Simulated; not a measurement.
# AlSiMo6: exchanged sites, part 2 of 4

This session takes AlSiMo6 and sets out to exchange atoms between two sublattices and find what the disorder costs.

DFT r2SCAN, scalar-relativistic, plane waves, PAW. Earlier steps stand in the parts before.

## 5. Single point of the final cell

The input, input.yaml:

```yaml
crystal:
  lattice:
    - [-4.929614, 4.898002, -0.006002]
    - [0.018653, 4.922657, -4.959827]
    - [-4.939883, -0.004267, -4.945441]
  atoms:
    - { symbol: Mo, position: [0.7500982155, 0.7529026565, 0.7472925702] }
    - { symbol: Al, position: [0.2502544208, 0.2518618515, 0.247178384] }
    - { symbol: Si, position: [0.4971781547, 0.5026439351, 0.4992755168] }
    - { symbol: Si, position: [0.9974404529, 0.0010278646, 7.40394e-05] }
    - { symbol: Mo, position: [0.621441365, 0.8722459513, 0.3751006572] }
    - { symbol: Mo, position: [0.126801611, 0.3713583326, 0.8729079483] }
    - { symbol: Mo, position: [0.3727478781, 0.8738067976, 0.1274611212] }
    - { symbol: Mo, position: [0.8713289311, 0.3738789004, 0.6265099712] }
    - { symbol: Mo, position: [0.8745341179, 0.1295447694, 0.3696762126] }
    - { symbol: Al, position: [0.3763001064, 0.6267645088, 0.8728947693] }
    - { symbol: Mo, position: [0.369360006, 0.1302742745, 0.6242797128] }
    - { symbol: Mo, position: [0.8770593418, 0.6258617217, 0.1249968848] }
    - { symbol: Mo, position: [0.6263006931, 0.1261698804, 0.8758333642] }
    - { symbol: Mo, position: [0.12910473, 0.6241000636, 0.3704493505] }
    - { symbol: Mo, position: [0.1266614614, 0.8747142201, 0.6234406562] }
    - { symbol: Mo, position: [0.6227279977, 0.3711392396, 0.1317940252] }
basis:
  ecutwfc: 500
kpoints:
  mp_grid: { grid: [4, 5, 5] }
hamiltonian:
  xc: r2scan
scf:
  occupations: { method: gaussian, width: 0.1 }
  n_extra_bands: 8
output:
  forces: true
  stress: true
  eigenvalues: true
  populations: true
  dos:
    method: { smearing: { sigma: 0.1, scheme: gaussian } }
    projected: true
    de: 0.02
```

On the command line:

```sh
dft run input.yaml --threads 4 --pin off --max-ram 9216MiB --backend cpu --events-out ev --progress --plain --runs-dir out
```

Log, cut to the lines that bear on the results:

```text
Warning: RAYON_NUM_THREADS=4 ignored (pool sized by the plan → 4); use --threads N
scf.n_extra_bands = 8 over 91 filled bands (N_el = 182.0): the run solves 99 bands
[...]
Pseudopotentials: kind: paw
Pseudopotential: Mo, paw, valence charge 14, recommended cutoff 500 eV (meta_gga), Mo.paw
Pseudopotential: Al, paw, valence charge 3, recommended cutoff 500 eV (meta_gga), Al.paw
Pseudopotential: Si, paw, valence charge 4, recommended cutoff 500 eV (meta_gga), Si.paw
[...]
--- Löwdin populations: 16 sites ---
  site symbol       q [e]
     0     Mo     13.8131
     1     Al      3.3319
     2     Si      4.0758
     3     Si      4.0776
     4     Mo     13.8540
     5     Mo     13.8757
     6     Mo     13.8477
     7     Mo     13.8474
     8     Mo     13.8410
     9     Al      3.0389
    10     Mo     13.8559
    11     Mo     13.8729
    12     Mo     13.8727
    13     Mo     13.8678
    14     Mo     13.9348
    15     Mo     13.8999
  spilling = 0.006004 (of n_electrons = 182.000000)
```

Run time: 89 s. Hardware: 4 threads of Intel Xeon Platinum 8259CL at 2.50GHz (Skylake/Cascade Lake), shared host; peak memory 2.1 GiB.

Per atom:

| atom | Löwdin electrons |
| --- | --- |
| Mo1 | 13.81 |
| Al2 | 3.33 |
| Si3 | 4.08 |
| Si4 | 4.08 |
| Mo5 | 13.85 |
| Mo6 | 13.88 |
| Mo7 | 13.85 |
| Mo8 | 13.85 |
| Mo9 | 13.84 |
| Al10 | 3.04 |
| Mo11 | 13.86 |
| Mo12 | 13.87 |
| Mo13 | 13.87 |
| Mo14 | 13.87 |
| Mo15 | 13.93 |
| Mo16 | 13.90 |

The Löwdin counts miss 1.09 of the 182 electrons, which the atomic orbitals do not span, so they are no charges.

From dos.tsv and pdos.tsv, broadened by 0.1 eV: states an atom by window (eV from the Fermi level), up to where the solved bands end:

| from | to | total | Mo 4d | Si 3p | Mo 5s | Al 3p | Al 3s |
| --- | --- | --- | --- | --- | --- | --- | --- |
| -8 | -7 | 0.126 | 0.036 | 0.008 | 0.026 | 0.006 | 0.038 |
| -7 | -6 | 0.138 | 0.050 | 0.018 | 0.026 | 0.010 | 0.025 |
| -6 | -5 | 0.451 | 0.215 | 0.095 | 0.077 | 0.036 | 0.006 |
| -5 | -4 | 0.808 | 0.590 | 0.079 | 0.069 | 0.044 | 0.005 |
| -4 | -3 | 1.065 | 0.878 | 0.063 | 0.042 | 0.052 | 0.004 |
| -3 | -2 | 0.990 | 0.837 | 0.036 | 0.036 | 0.045 | 0.006 |
| -2 | -1 | 0.908 | 0.764 | 0.028 | 0.036 | 0.038 | 0.006 |
| -1 | 0 | 0.617 | 0.516 | 0.019 | 0.025 | 0.023 | 0.003 |

The projections are the largest ones alone and need not add up to the total; deeper states lie under the table's range.

In this step's main run the largest force is 0.31 eV/Å and the pressure 0.5 GPa.

Local order, counting as bonded all pairs within 1.2 times the summed covalent radii:

| atom → neighbour | mean count | mean length (Å) | spread (Å) |
| --- | --- | --- | --- |
| Mo → Mo | 10.17 | 2.89 | 0.21 |
| Mo → Al | 1.83 | 2.82 | 0.16 |
| Mo → Si | 1.83 | 2.75 | 0.02 |
| Al → Mo | 11.00 | 2.82 | 0.16 |
| Al → Al | 1.00 | 2.76 | 0.00 |
| Al → Si | 1.00 | 2.77 | 0.01 |
| Si → Mo | 11.00 | 2.75 | 0.02 |
| Si → Al | 1.00 | 2.77 | 0.01 |

Coordination numbers: Mo 12-fold × 1, 14-fold × 11; Al 12-fold × 1, 14-fold × 1; Si 12-fold × 2.

* energy over the crystal (meV/atom): 153.5
* energy an exchange (eV): 2.46
* volume over the crystal's (ratio): 1.012
* gap on the mesh (eV): 0.00
* mean shift from the ideal sites (Å): 0.02

## 6. Cell: 2 Al and 2 Mo atoms exchanged at random in the cell repeated 2 times

In a supercell of the relaxed crystal with 16 atoms, 2 Al and as many Mo trade places (100 % of the Al sites); all atoms are shaken by 0.02 Å.

The cell holds 12 Mo, 2 Si, 2 Al: a = 6.951 Å, b = 6.951 Å, c = 6.951 Å, α = 60.00°, β = 60.00°, γ = 60.00°.

## 7. Relaxing on a coarse mesh

A cheap relaxation: coarse mesh, no symmetry, loose thresholds.

The input, input.yaml:

```yaml
crystal:
  lattice:
    - [-4.9150583175, 4.9150583175, 0.0]
    - [0.0, 4.9150583175, -4.9150583175]
    - [-4.9150583175, 0.0, -4.9150583175]
  atoms:
    - { symbol: Mo, position: [0.7530420437, 0.7476662984, 0.7489820429] }
    - { symbol: Mo, position: [0.2451205931, 0.251013588, 0.254377007] }
    - { symbol: Si, position: [0.4962767368, 0.5020325256, 0.499494816] }
    - { symbol: Si, position: [0.9974517303, 0.9994707431, 0.0024600302] }
    - { symbol: Al, position: [0.6293208319, 0.8704922901, 0.3742135422] }
    - { symbol: Mo, position: [0.1251708781, 0.3784908895, 0.86533203] }
    - { symbol: Mo, position: [0.3759834482, 0.8717699642, 0.1272826304] }
    - { symbol: Mo, position: [0.8730845286, 0.3753692407, 0.6281920096] }
    - { symbol: Al, position: [0.8724722425, 0.1330113891, 0.3743813691] }
    - { symbol: Mo, position: [0.3715890112, 0.6323954545, 0.8736385775] }
    - { symbol: Mo, position: [0.3768643202, 0.1222070637, 0.627021923] }
    - { symbol: Mo, position: [0.8746569583, 0.6273230876, 0.1232537947] }
    - { symbol: Mo, position: [0.6176595484, 0.1300999916, 0.8744046612] }
    - { symbol: Mo, position: [0.1260082225, 0.6332873611, 0.3718120405] }
    - { symbol: Mo, position: [0.1235228925, 0.8772495019, 0.6230016902] }
    - { symbol: Mo, position: [0.6224395511, 0.3705262189, 0.1317539773] }
  symmetry: { detect: false }
basis:
  ecutwfc: 500
kpoints:
  mp_grid: { grid: [2, 2, 2], shift: [0.5, 0.5, 0.5] }
hamiltonian:
  xc: r2scan
scf:
  occupations: { method: gaussian, width: 0.1 }
  lower_state_search: "off"
output:
  forces: true
  stress: true
  eigenvalues: true
relax:
  adjacent_minimum: "off"
  f_tol: 0.04
  max_steps: 50
  cell: { stress_tol: 0.3 }
```

On the command line:

```sh
dft run input.yaml --threads 4 --pin off --max-ram 9216MiB --backend cpu --events-out ev --progress --plain --runs-dir out
```

Log, cut to the lines that bear on the results:

```text
Warning: RAYON_NUM_THREADS=4 ignored (pool sized by the plan → 4); use --threads N
[...]
Pseudopotentials: kind: paw
Pseudopotential: Mo, paw, valence charge 14, recommended cutoff 500 eV (meta_gga), Mo.paw
Pseudopotential: Si, paw, valence charge 4, recommended cutoff 500 eV (meta_gga), Si.paw
Pseudopotential: Al, paw, valence charge 3, recommended cutoff 500 eV (meta_gga), Al.paw
Functional definition: r2SCAN
[...]
Crystal: 16 atoms, lattice volume = 237.474 Å³
[...]
relax step   5: F+E_penalty+E_count = -61971.01265061 eV  Δ(F+E_penalty+E_count) = -1.207e-2 eV  max|allowed force component| = 4.115e-2 eV/Å  Δτ_max = 0.0164 Å  P = +0.075 GPa  Ω = 243.173 Å³  energy of the carried Pulay correction = -2.265e-3 eV  (7 SCF iters, dr2 threshold 1.60e-6 eV, accepted)
[...]
```

(Part 2 of 4 ends here.)
